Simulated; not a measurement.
# ZrS2: under pressure, part 2 of 2

This session takes ZrS2 and sets out to put it under pressure.

DFT LDA, scalar-relativistic, plane waves, PAW. Earlier steps stand in the parts before.

**4. Relaxing again at 9 GPa, on a finer mesh**

At a set pressure the run lowers the enthalpy E + PV, so the energy alone may rise along the way.

The input, input.yaml:

```yaml
crystal:
  lattice:
    - [3.468970433, 0.0, 0.0]
    - [-1.7344852165, 3.00421652, 0.0]
    - [0.0, 0.0, 5.2705649794]
  atoms:
    - { symbol: Zr, position: [0.0, 0.0, 0.0] }
    - { symbol: S, position: [0.3333333333, 0.6666666667, 0.2813811085] }
    - { symbol: S, position: [0.6666666667, 0.3333333333, 0.7186188915] }
basis:
  ecutwfc: 420
kpoints:
  mp_grid: { grid: [12, 12, 8] }
hamiltonian:
  xc: lda
scf:
  occupations: { method: fermi_dirac, width: 0.15 }
output:
  forces: true
  stress: true
  eigenvalues: true
relax:
  adjacent_minimum: "off"
  f_tol: 0.001
  max_steps: 60
  cell: { stress_tol: 0.02, p_target: 9.0 }
```

Run with:

```
> dft run input.yaml --threads 1 --pin off --max-ram 3072MiB --backend cpu --events-out ev --progress --plain --runs-dir out
```

The program printed:

```text
Warning: RAYON_NUM_THREADS=1 ignored (pool sized by the plan → 1); use --threads N
Engine: dft, x86_64-unknown-linux-gnu
Pseudopotentials: kind: paw
Pseudopotential: Zr, paw, valence charge 12, recommended cutoff 420 eV (normal), Zr.paw
Pseudopotential: S, paw, valence charge 6, recommended cutoff 420 eV (normal), S.paw
Functional definition: SPW92
  exchange = slater_x
  correlation = pw_c
Crystal: 3 atoms, lattice volume = 54.927 Å³
Basis set: ecut = 420 eV, 1091 PW (Γ)
Bands: 16, of which v1, the nominal top of the filled ones, is band 12 counted from 1 (11 counted from 0)
Symmetry: 12 space group operations
Space group: P-3m1 (ITA 164), of the structure as read, at distance tolerance 3.8e-5 Å
k-points: 131 of 1152
Non-local potential: Zr, projectors of the file, l = 0: 3, l = 1: 2, l = 2: 2, l = 3: 2
Non-local potential: S, projectors of the file, l = 0: 2, l = 1: 2, l = 2: 2
PAW form: soft (Blöchl's): semilocal exchange-correlation on the pseudo side does not see the compensation charge
PAW frozen core: Zr, regenerated for the run's functional, and the local potential with it (the file was generated under x = pbe(κ = 0.804, μ = 0.2195149727645171), c = pbe(β = 0.06672455060314922))
PAW frozen core: S, regenerated for the run's functional, and the local potential with it (the file was generated under x = pbe(κ = 0.804, μ = 0.2195149727645171), c = pbe(β = 0.06672455060314922))
PAW one-centre angular grid: Zr, 590 points (default); XC on 64 Gauss nodes
PAW one-centre angular grid: S, 110 points (default); XC on 64 Gauss nodes
Initial density: superposition of atomic densities (neutral atoms: chi_scale 0, normalization atom), corrected by the library's trained network
Initial wavefunctions: pseudopotential atomic-orbital guess
Functional: x = slater, c = lda
SCF iter   1: F=—  HF=-5821.102360 eV  |F-HF|=—  |Δ(HF+E_count)|=         —  Δρ=6.69e-3  dr2=3.37e-2  ethr=1.77e-3  ⟨swp⟩=5.0  Hψ=11423  notcnv=0
preconditioner: auto → none  [metal: Δε(μ)=0.094 eV  Ē_g=8.335 eV  σ=0.150 eV  W_gap=0.15  n_scr=8 (ndim 8)  ℏωp=20.0 eV  f_vac=0.000  D(μ)=0.33/eV (n_scr^D=0)  sad-step TF]
SCF iter   2: F=—  HF=-5821.099315 eV  |F-HF|=—  |Δ(HF+E_count)|=   3.04e-3  Δρ=4.62e-3  dr2=2.09e-2  ethr=1.41e-4  ⟨swp⟩=1.0  Hψ=3145  notcnv=0
SCF iter   3: F=—  HF=-5821.095588 eV  |F-HF|=—  |Δ(HF+E_count)|=   3.73e-3  Δρ=7.73e-4  dr2=2.38e-4  ethr=8.72e-5  ⟨swp⟩=2.3  Hψ=2823  notcnv=0
SCF iter   4: F=—  HF=-5821.095548 eV  |F-HF|=—  |Δ(HF+E_count)|=   4.05e-5  Δρ=1.33e-4  dr2=8.97e-6  ethr=9.92e-7  ⟨swp⟩=2.4  Hψ=3402  notcnv=0
SCF iter   5: F=—  HF=-5821.095547 eV  |F-HF|=—  |Δ(HF+E_count)|=   1.17e-7  Δρ=2.74e-5  dr2=6.16e-7  ethr=3.74e-8  ⟨swp⟩=2.1  Hψ=2795  notcnv=0
SCF iter   6: F=-5821.095547 eV  HF=-5821.095547 eV  |F-HF|=4.75e-8  |Δ(HF+E_count)|=   1.34e-7  Δρ=6.52e-6  dr2=5.81e-8  ethr=4.17e-10  ⟨swp⟩=6.0  Hψ=10022  notcnv=0
SCF 1 converged in 6 iterations: F = -5821.095547 eV  dr2 = 5.81e-8
relax step   1: F+E_penalty+E_count = -5821.09554728 eV  Δ(F+E_penalty+E_count) = +0.000e0 eV  max|allowed force component| = 3.884e-2 eV/Å  Δτ_max = 0.0000 Å  P = +8.875 GPa  Ω = 54.927 Å³  (6 SCF iters, dr2 threshold 1.00e-7 eV, accepted)
Crystal: 3 atoms, lattice volume = 54.491 Å³
Initial density: handed on by an earlier stage of this run
Initial wavefunctions: those handed on with the density
iter 1 solved again at ethr=1.25e-5 eV; its pass at ethr=3.10e-3 eV (dr2=3.01e-3 eV) is discarded
SCF iter   1: F=—  HF=-5821.071469 eV  |F-HF|=—  |Δ(HF+E_count)|=         —  Δρ=1.13e-3  dr2=2.85e-3  ethr=1.25e-5  ⟨swp⟩=1.4  Hψ=12442  notcnv=0
preconditioner: auto → none  [metal: Δε(μ)=0.094 eV  Ē_g=8.393 eV  σ=0.150 eV  W_gap=0.15  n_scr=8 (ndim 8)  ℏωp=20.1 eV  f_vac=0.000  D(μ)=0.33/eV (n_scr^D=0)]
SCF iter   2: F=—  HF=-5821.070946 eV  |F-HF|=—  |Δ(HF+E_count)|=   5.23e-4  Δρ=4.69e-4  dr2=2.19e-4  ethr=1.19e-5  ⟨swp⟩=2.0  Hψ=2887  notcnv=0
SCF iter   3: F=—  HF=-5821.070880 eV  |F-HF|=—  |Δ(HF+E_count)|=   6.57e-5  Δρ=1.85e-4  dr2=2.65e-5  ethr=9.12e-7  ⟨swp⟩=2.0  Hψ=2909  notcnv=0
SCF iter   4: F=—  HF=-5821.070874 eV  |F-HF|=—  |Δ(HF+E_count)|=   6.85e-6  Δρ=5.44e-5  dr2=1.28e-6  ethr=1.11e-7  ⟨swp⟩=2.4  Hψ=2762  notcnv=0
iter 5 did not close the SCF: its close was put off for the readings that it lacked (scf_convergence_deferred on its scf_iter line)
SCF iter   5: F=-5821.070873 eV  HF=-5821.070873 eV  |F-HF|=5.27e-9  |Δ(HF+E_count)|=   2.01e-7  Δρ=6.19e-6  dr2=1.33e-8  ethr=5.34e-9  ⟨swp⟩=2.7  Hψ=3459  notcnv=0
SCF iter   6: F=-5821.070873 eV  HF=-5821.070873 eV  |F-HF|=9.09e-12  |Δ(HF+E_count)|=  1.75e-10  Δρ=4.74e-7  dr2=6.09e-11  ethr=5.52e-11  ⟨swp⟩=1.7  Hψ=6693  notcnv=0
the search or the solves at the SCF's close seem to have found levels that the self-consistency loop had missed (the run counts 1). By its estimate they hold under 1e-12 electrons; where the run keeps them, the occupations were computed again with them
SCF 2 converged in 6 iterations: F = -5821.070873 eV  dr2 = 6.09e-11
relax step   2: F+E_penalty+E_count = -5821.07087337 eV  Δ(F+E_penalty+E_count) = +2.467e-2 eV  max|allowed force component| = 5.012e-2 eV/Å  Δτ_max = 0.0120 Å  P = +9.199 GPa  Ω = 54.491 Å³  energy of the carried Pulay correction = +6.539e-5 eV  (6 SCF iters, dr2 threshold 9.43e-8 eV, rejected (line search))
Crystal: 3 atoms, lattice volume = 54.751 Å³
iter 1 solved again at ethr=4.08e-6 eV; its pass at ethr=3.10e-3 eV (dr2=9.79e-4 eV) is discarded
SCF iter   1: F=—  HF=-5821.086153 eV  |F-HF|=—  |Δ(HF+E_count)|=         —  Δρ=6.41e-4  dr2=9.16e-4  ethr=4.08e-6  ⟨swp⟩=1.7  Hψ=12149  notcnv=0
preconditioner: auto → none  [metal: Δε(μ)=0.154 eV  Ē_g=8.401 eV  σ=0.150 eV  W_gap=0.24  n_scr=8 (ndim 8)  ℏωp=20.1 eV  f_vac=0.000  D(μ)=0.30/eV (n_scr^D=0)]
SCF iter   2: F=—  HF=-5821.085980 eV  |F-HF|=—  |Δ(HF+E_count)|=   1.72e-4  Δρ=2.70e-4  dr2=7.43e-5  ethr=3.82e-6  ⟨swp⟩=2.0  Hψ=2886  notcnv=0
SCF iter   3: F=—  HF=-5821.085958 eV  |F-HF|=—  |Δ(HF+E_count)|=   2.20e-5  Δρ=1.04e-4  dr2=8.03e-6  ethr=3.09e-7  ⟨swp⟩=2.0  Hψ=2884  notcnv=0
SCF iter   4: F=—  HF=-5821.085956 eV  |F-HF|=—  |Δ(HF+E_count)|=   2.78e-6  Δρ=2.97e-5  dr2=3.36e-7  ethr=3.35e-8  ⟨swp⟩=2.5  Hψ=2852  notcnv=0
SCF iter   5: F=—  HF=-5821.085955 eV  |F-HF|=—  |Δ(HF+E_count)|=   3.80e-7  Δρ=3.24e-6  dr2=2.93e-9  ethr=1.40e-9  ⟨swp⟩=2.8  Hψ=3538  notcnv=0
SCF iter   6: F=—  HF=-5821.085955 eV  |F-HF|=—  |Δ(HF+E_count)|=  9.09e-11  Δρ=2.76e-7  dr2=1.62e-11  ethr=1.22e-11  ⟨swp⟩=2.4  Hψ=3684  notcnv=0
SCF iter   7: F=-5821.085955 eV  HF=-5821.085955 eV  |F-HF|=1.82e-12  |Δ(HF+E_count)|=  9.09e-13  Δρ=5.05e-8  dr2=3.62e-13  ethr=1.00e-12  ⟨swp⟩=5.5  Hψ=8595  notcnv=0
SCF 3 converged in 7 iterations: F = -5821.085955 eV  dr2 = 3.62e-13
relax step   3: F+E_penalty+E_count = -5821.08595532 eV  Δ(F+E_penalty+E_count) = +9.592e-3 eV  max|allowed force component| = 1.169e-3 eV/Å  Δτ_max = 0.0049 Å  P = +8.995 GPa  Ω = 54.751 Å³  energy of the carried Pulay correction = +2.634e-5 eV  (7 SCF iters, accepted)
Crystal: 3 atoms, lattice volume = 54.745 Å³
iter 1 solved again at ethr=9.00e-10 eV; its pass at ethr=3.10e-3 eV (dr2=2.16e-7 eV) is discarded
SCF iter   1: F=—  HF=-5821.085611 eV  |F-HF|=—  |Δ(HF+E_count)|=         —  Δρ=1.55e-5  dr2=1.87e-7  ethr=9.00e-10  ⟨swp⟩=2.7  Hψ=13736  notcnv=0
preconditioner: auto → none  [metal: Δε(μ)=0.143 eV  Ē_g=8.394 eV  σ=0.150 eV  W_gap=0.23  n_scr=8 (ndim 8)  ℏωp=20.1 eV  f_vac=0.000  D(μ)=0.31/eV (n_scr^D=0)]
SCF iter   2: F=—  HF=-5821.085611 eV  |F-HF|=—  |Δ(HF+E_count)|=   5.08e-8  Δρ=6.64e-6  dr2=2.71e-8  ethr=7.78e-10  ⟨swp⟩=2.0  Hψ=2892  notcnv=0
SCF iter   3: F=—  HF=-5821.085611 eV  |F-HF|=—  |Δ(HF+E_count)|=   5.53e-9  Δρ=2.65e-6  dr2=3.20e-9  ethr=1.13e-10  ⟨swp⟩=2.0  Hψ=2929  notcnv=0
SCF iter   4: F=—  HF=-5821.085611 eV  |F-HF|=—  |Δ(HF+E_count)|=  4.80e-10  Δρ=9.84e-7  dr2=3.10e-10  ethr=1.33e-11  ⟨swp⟩=2.5  Hψ=3176  notcnv=0
iter 5 did not close the SCF: its close was put off for the readings that it lacked (scf_convergence_deferred on its scf_iter line)
SCF iter   5: F=-5821.085611 eV  HF=-5821.085611 eV  |F-HF|=9.09e-13  |Δ(HF+E_count)|=  1.18e-11  Δρ=1.80e-7  dr2=1.04e-11  ethr=1.29e-12  ⟨swp⟩=2.2  Hψ=3269  notcnv=0
SCF iter   6: F=-5821.085611 eV  HF=-5821.085611 eV  |F-HF|=9.09e-13  |Δ(HF+E_count)|=  9.09e-13  Δρ=1.45e-8  dr2=7.95e-14  ethr=1.00e-12  ⟨swp⟩=2.7  Hψ=6456  notcnv=0
SCF 4 converged in 6 iterations: F = -5821.085611 eV  dr2 = 7.95e-14
relax step   4: F+E_penalty+E_count = -5821.08561128 eV  Δ(F+E_penalty+E_count) = +3.440e-4 eV  max|allowed force component| = 5.056e-4 eV/Å  Δτ_max = 0.0002 Å  P = +8.997 GPa  Ω = 54.745 Å³  energy of the carried Pulay correction = +2.726e-5 eV  (6 SCF iters, dr2 threshold 8.54e-11 eV, accepted)
Initial wavefunctions: pseudopotential atomic-orbital guess (no wavefunctions were taken with the density)
iter 1 solved again at ethr=1.60e-7 eV; its pass at ethr=3.10e-3 eV (dr2=3.85e-5 eV) is discarded
SCF iter   1: F=—  HF=-5821.085584 eV  |F-HF|=—  |Δ(HF+E_count)|=         —  Δρ=2.67e-6  dr2=1.01e-9  ethr=1.60e-7  ⟨swp⟩=2.8  Hψ=16643  notcnv=0
eigensolver tolerance schedule: the retry pair's looser diagonalisation over-reported the residual by 38077.33 of it (diagonalisation noise at an unbounded share of the residual, at the tolerance the schedule requests for it); recorded, not acted on — ethr = c·dr2/N_el stays at c = 1.0e-1
preconditioner: auto → none  [metal: Δε(μ)=0.144 eV  Ē_g=8.394 eV  σ=0.150 eV  W_gap=0.23  n_scr=8 (ndim 8)  ℏωp=20.1 eV  f_vac=0.000  D(μ)=0.31/eV (n_scr^D=0)]
SCF iter   2: F=—  HF=-5821.085584 eV  |F-HF|=—  |Δ(HF+E_count)|=   1.92e-7  Δρ=1.65e-6  dr2=4.49e-10  ethr=4.21e-12  ⟨swp⟩=3.3  Hψ=5202  notcnv=0
SCF iter   3: F=—  HF=-5821.085584 eV  |F-HF|=—  |Δ(HF+E_count)|=  4.37e-11  Δρ=9.55e-7  dr2=1.00e-10  ethr=1.87e-12  ⟨swp⟩=1.2  Hψ=2201  notcnv=0
SCF iter   4: F=—  HF=-5821.085584 eV  |F-HF|=—  |Δ(HF+E_count)|=  5.55e-11  Δρ=1.03e-7  dr2=5.91e-12  ethr=1.00e-12  ⟨swp⟩=2.1  Hψ=3100  notcnv=0
iter 5 did not close the SCF: its close was put off for the readings that it lacked (scf_convergence_deferred on its scf_iter line)
SCF iter   5: F=-5821.085584 eV  HF=-5821.085584 eV  |F-HF|=3.64e-12  |Δ(HF+E_count)|=    0.00e0  Δρ=4.19e-8  dr2=2.09e-12  ethr=1.00e-12  ⟨swp⟩=1.0  Hψ=2096  notcnv=0
iter 6 did not close the SCF: its close was put off for the readings that it lacked (scf_convergence_deferred on its scf_iter line)
SCF iter   6: F=-5821.085584 eV  HF=-5821.085584 eV  |F-HF|=9.09e-13  |Δ(HF+E_count)|=  2.73e-12  Δρ=2.37e-8  dr2=3.09e-13  ethr=1.00e-12  ⟨swp⟩=1.0  Hψ=2096  notcnv=0
iter 7 did not close the SCF: its close was put off for the readings that it lacked (scf_convergence_deferred on its scf_iter line)
SCF iter   7: F=-5821.085584 eV  HF=-5821.085584 eV  |F-HF|=9.09e-13  |Δ(HF+E_count)|=  1.82e-12  Δρ=5.65e-9  dr2=2.34e-14  ethr=1.00e-12  ⟨swp⟩=1.0  Hψ=2096  notcnv=0
iter 8 did not close the SCF: its close was put off for the readings that it lacked (scf_convergence_deferred on its scf_iter line)
SCF iter   8: F=-5821.085584 eV  HF=-5821.085584 eV  |F-HF|=9.09e-13  |Δ(HF+E_count)|=    0.00e0  Δρ=2.85e-9  dr2=4.75e-15  ethr=1.00e-12  ⟨swp⟩=1.0  Hψ=2096  notcnv=0
SCF iter   9: F=-5821.085584 eV  HF=-5821.085584 eV  |F-HF|=9.09e-13  |Δ(HF+E_count)|=  1.82e-12  Δρ=1.19e-9  dr2=8.96e-16  ethr=1.00e-12  ⟨swp⟩=2.0  Hψ=5874  notcnv=0
SCF 5 converged in 9 iterations: F = -5821.085584 eV  dr2 = 8.96e-16
relax step   5: F+E_penalty+E_count = -5821.08558426 eV  Δ(F+E_penalty+E_count) = +2.702e-5 eV  max|allowed force component| = 4.912e-4 eV/Å  Δτ_max = 0.0000 Å  P = +8.997 GPa  Ω = 54.745 Å³  stress off target by 5.18e-3 GPa  SCF on the basis re-selected at this cell (its energy is not comparable with the rows above)  (9 SCF iters)
basis re-selected at this cell: Δ(F+E_penalty+E_count) = +2.702e-5 eV, ΔP = -0.000 GPa vs the last step (what re-selecting the basis moved, of the pressure what is left beyond the Pulay correction that the steps carried, after the strain that the cell walked since its last selection, with what the two solves' SCF thresholds leave and, on support functions, any second-order correction that the steps lacked; it is no measure of the basis error at this ecutwfc). This SCF's stress stands 5.18e-3 GPa from its target on what of the cell is left free (relax.cell.stress_tol is 2.00e-2 GPa) and its largest allowed force component is 4.91e-4 eV/Å (relax.f_tol is 1.00e-3 eV/Å): within both
SCF converged after 9 iterations
Free energy (F): -5821.085584 eV
Harris-Foulkes:  -5821.085584 eV  (|F-HF|=9.09e-13)
Internal energy: -5821.059022 eV  (E = F + TS)
E sigma→0 (E₀):  -5821.072303 eV
Entropy (-TS):   -0.026562 eV (-8.854 meV/atom)
Fermi energy:    10.402462 eV
--- Per-component energies (eV) ---
  E_band       = -95.539847
  E_kinetic    = 555.859553
  E_local      = -1000.702860  (includes V_loc(G=0)·N_el)
  E_nonlocal   = 141.676135
  E_hartree    = 336.500887
  E_xc         = -357.009200
  E_vxc        = -371.244350  (∫ρ·V_xc dr)
  E_paw        = -3986.555942  (= ΣΔE_a)
  E_vpaw       = -94.130124  (= ΣTr[D̂ρ^β])
  E_aug_tail   = 0.000024  (compensation charges beyond the density's cutoff)
  E_ewald      = -1511.504416
  E_core_change = 0.676796  (= ΣΔE_core)
  E_smearing   = -0.026562  (= −TS)
  E_closure    = 0.000000  (closes the sum)
  Σ components = -5821.085584   (vs F -5821.085584, Δ=0.00e0)
--- Forces (eV/Å), atoms counted from 1 ---
  atom   1  Zr     0.00000000     0.00000000     0.00000000
  atom   2  S     -0.00000000    -0.00000000    -0.00049118
  atom   3  S      0.00000000     0.00000000     0.00049118
  max |Σ_I F_I| component: 1.85e-17 eV/Å
--- Stress (GPa, compression-positive) ---
        8.994818       0.000000      -0.000000
        0.000000       8.994818      -0.000000
       -0.000000      -0.000000       9.000809
  P = ⅓ Tr σ = 8.9968 GPa (89.968 kbar)
--- Band table (eV; the first three rows and the last of 131) ---
  k-point 0: bands = ["-38.3214", "-16.5672", "-16.2983", "-16.2983", "-3.6530", "-1.0860", "4.3971", "7.1624", "7.1624", "10.2143", "10.2143", "10.7818", "11.7243", "11.7243", "12.0566", "14.5658"]
  k-point 1: bands = ["-38.3214", "-16.5681", "-16.2982", "-16.2982", "-3.5809", "-1.2355", "4.6159", "7.1854", "7.1854", "10.1230", "10.1230", "10.2511", "11.7039", "11.7039", "12.3146", "14.7362"]
  k-point 2: bands = ["-38.3214", "-16.5702", "-16.2982", "-16.2982", "-3.3696", "-1.6173", "5.2058", "7.2443", "7.2443", "9.2544", "9.9153", "9.9153", "11.6518", "11.6518", "12.5791", "15.1677"]
  k-point 130: bands = ["-38.2726", "-16.6339", "-16.6339", "-16.4363", "-1.6619", "-1.6619", "5.7065", "5.7065", "6.9458", "6.9939", "8.1500", "8.1500", "12.7668", "12.7668", "12.8557", "16.7691"]
--- Relaxed structure (4 steps of the walk, 3 accepted, 1 SCFs on fresh bases) ---
  F+E_penalty+E_count = -5821.08558426 eV   max|allowed force component| = 4.912e-4 eV/Å   (the final SCF, on the basis selected at the relaxed cell)
  cell:  # Å, volume = 54.7449 Å³
    - [3.464030505802494, 5.6242082804439904e-33, -8.456411232487838e-19]
    - [-1.732015252901247, 2.9999384175092185, 2.1141028081219236e-19]
    - [-1.2848211235538718e-18, -3.7089591077218165e-19, 5.268048235999956]
  atoms:
    - { symbol: Zr, position: [4.6835823187911517e-35, -8.213781279867885e-35, 2.3182538441796384e-69] }
    - { symbol: S, position: [0.3333333333333333, 0.6666666666666666, 0.28234836355514215] }
    - { symbol: S, position: [0.6666666666666666, 0.3333333333333333, 0.7176516364448577] }
```

Run time: 22 s. Hardware: 1 thread of Intel Xeon Gold 6455B (Sapphire Rapids), shared host; peak memory 0.46 GiB.

Step by step:

```
step  energy from step 1 (eV/cell)  largest force component (eV/Å)  pressure (GPa)  volume (Å³)
   1                        0.0000                          0.0388            8.87        54.93
   2                        0.0247                          0.0501            9.20        54.49
   3                        0.0096                          0.0012            8.99        54.75
   4                        0.0099                          0.0005            9.00        54.74
   5                        0.0100                          0.0005            9.00        54.74
```

Step 1 is the start. Step 5 repeats the geometry before it on a plane-wave basis chosen anew for that cell, so its energy need not be comparable with the rows above. Step 2 was tried and not accepted.

«Before» is this run's own start.

|  | before | after | change |
| --- | --- | --- | --- |
| a (Å) | 3.469 | 3.464 | -0.1 % |
| b (Å) | 3.469 | 3.464 | -0.1 % |
| c (Å) | 5.271 | 5.268 | 0.0 % |
| volume (Å³/atom) | 18.31 | 18.25 | -0.3 % |
| shortest distance (Å) | 2.492 | 2.492 | 0.0 % |
| space group (0.01 Å) | P-3m1 | P-3m1 | same |

The run keeps the 12 symmetry operations of the start, so it could not have lowered the symmetry.

**5. Changed: xc_grid 4, mp_grid.grid [15, 15, 10], preconditioner kerker_dos**

The input, input.yaml:

```yaml
crystal:
  lattice:
    - [3.4640305058, 0.0, 0.0]
    - [-1.7320152529, 2.9999384175, 0.0]
    - [0.0, 0.0, 5.268048236]
  atoms:
    - { symbol: Zr, position: [0.0, 0.0, 0.0] }
    - { symbol: S, position: [0.3333333333, 0.6666666667, 0.2823483636] }
    - { symbol: S, position: [0.6666666667, 0.3333333333, 0.7176516364] }
basis:
  ecutwfc: 420
  xc_grid: 4
kpoints:
  mp_grid: { grid: [15, 15, 10] }
hamiltonian:
  xc: lda
scf:
  occupations: { method: fermi_dirac, width: 0.15 }
  mixing: { preconditioner: kerker_dos }
output:
  forces: true
  eigenvalues: true
  stress: true
```

Run with:

```
> dft run input.yaml --threads 1 --pin off --max-ram 3072MiB --backend cpu --events-out ev --progress --plain --runs-dir out
```

The program printed (excerpt; [...] marks lines left out):

```text
Warning: RAYON_NUM_THREADS=1 ignored (pool sized by the plan → 1); use --threads N
[...]
[... 4 set-up lines as earlier in the session ...]
[...]
Crystal: 3 atoms, lattice volume = 54.745 Å³
[...]
  atom   3  S      0.00000000     0.00000000     0.00051859
[...]
--- Stress (GPa, compression-positive) ---
        8.994322      -0.000000       0.000000
        0.000000       8.994322       0.000000
       -0.000000       0.000000       8.997134
  P = ⅓ Tr σ = 8.9953 GPa (89.953 kbar)
--- Band table (eV; the first three rows and the last of 238) ---
  k-point 0: bands = ["-38.3212", "-16.5670", "-16.2981", "-16.2981", "-3.6530", "-1.0860", "4.3970", "7.1624", "7.1624", "10.2142", "10.2142", "10.7816", "11.7244", "11.7244", "12.0567", "14.5658"]
[...]
```

It took 7.7 s on 1 thread of Intel Xeon Gold 6455B (Sapphire Rapids), shared host; peak memory 0.53 GiB.

| run | ending | energy change | pressure (GPa) | gap (eV) | force (eV/Å) | cycles | time |
| --- | --- | --- | --- | --- | --- | --- | --- |
| step 4 | converged | 0 | 9.0 | 0.00 | 0.00 | 34 | 22 s |
| variant | converged | 0.0 meV/atom | 9.0 | 0.00 | 0.00 | 6 | 7.7 s |

Changing the numerical grids, k-point mesh and mixing leaves the energy as it was (0.0 meV/atom).

**6. Phonons at Γ at 9 GPa**

The input, input.yaml:

```yaml
crystal:
  lattice:
    - [3.4640305058, 0.0, 0.0]
    - [-1.7320152529, 2.9999384175, 0.0]
    - [0.0, 0.0, 5.268048236]
  atoms:
    - { symbol: Zr, position: [0.0, 0.0, 0.0] }
    - { symbol: S, position: [0.3333333333, 0.6666666667, 0.2823483636] }
    - { symbol: S, position: [0.6666666667, 0.3333333333, 0.7176516364] }
basis:
  ecutwfc: 420
kpoints:
  mp_grid: { grid: [12, 12, 8] }
hamiltonian:
  xc: lda
scf:
  occupations: { method: fermi_dirac, width: 0.15 }
output:
  eigenvalues: true
phonons:
  method: dfpt
  eigenvectors: true
```

Run with:

```
> dft run input.yaml --threads 1 --pin off --max-ram 3072MiB --backend cpu --events-out ev --progress --plain --runs-dir out
```

The program printed (excerpt; [...] marks lines left out):

```text
Warning: RAYON_NUM_THREADS=1 ignored (pool sized by the plan → 1); use --threads N
[...]
[... 4 set-up lines as earlier in the session ...]
[...]
Crystal: 3 atoms, lattice volume = 54.745 Å³
[...]
  k mesh reduced under 2 symmetry operations, with k and −k counted as one. Each operation leaves every solved perturbation unchanged. A smaller set is not used because it would not reduce the number of displacements times k-points to solve
  ASR residual: 2.523e-4 → 0.000e0 eV/Å²; symmetrization residual: 3.088e-6 eV/Å²
  ASR residual per site (eV/Å²): 2.52e-4 2.25e-5 2.25e-5
  Γ frequencies (cm⁻¹): 0.00 0.00 0.00 197.94 197.94 265.52 265.52 362.20 364.29
  non-analytic LO–TO correction: not included (Born effective charges unavailable; polar crystals: no LO–TO splitting at Γ)
```

Wall time 82 s (1 thread of Intel Xeon Gold 6455B (Sapphire Rapids), shared host); peak memory 1.2 GiB.

Optical levels at the zone centre, without the three acoustic modes (i: imaginary):

| cm⁻¹ | THz | modes |
| --- | --- | --- |
| 198 | 5.93 | 2 |
| 266 | 7.96 | 2 |
| 362 | 10.86 | 1 |
| 364 | 10.92 | 1 |

**7. Pressure by pressure**

– marks what wasn't computed in this session; modes, where two pressures or more have them, stand by rank, without the LO field. With fixed occupations a gap that closes under pressure can go unseen.

|  | 0 GPa | 9 GPa |
| --- | --- | --- |
| volume (Å³/atom) | 21.09 | 18.25 |
| gap on the mesh (eV) | 0.46 | 0.00 |

**8. Outcome**

This closing draws on all 2 parts.

```
                                                                                           quantity                  value
                                                                        optical modes at Γ at 9 GPa        198 to 364 cm⁻¹
                                                                                    volume at 9 GPa  0.865 of that at rest
step 3, run with symmetry.detect false, occupations.method tetrahedron_uncorrected (against step 2)          -0.1 meV/atom
  step 5, run with xc_grid 4, mp_grid.grid [15, 15, 10], preconditioner kerker_dos (against step 4)           0.0 meV/atom
```

At 9 GPa the volume is 13.5 % smaller. The gap on the mesh closes. Other phases may be more stable at such pressures. In a metal such response values depend on mesh and smearing, which were not converged here.

The gaps are Kohn-Sham values of a semilocal functional, not quasiparticle or optical gaps. Such gaps usually fall short of the measured ones.
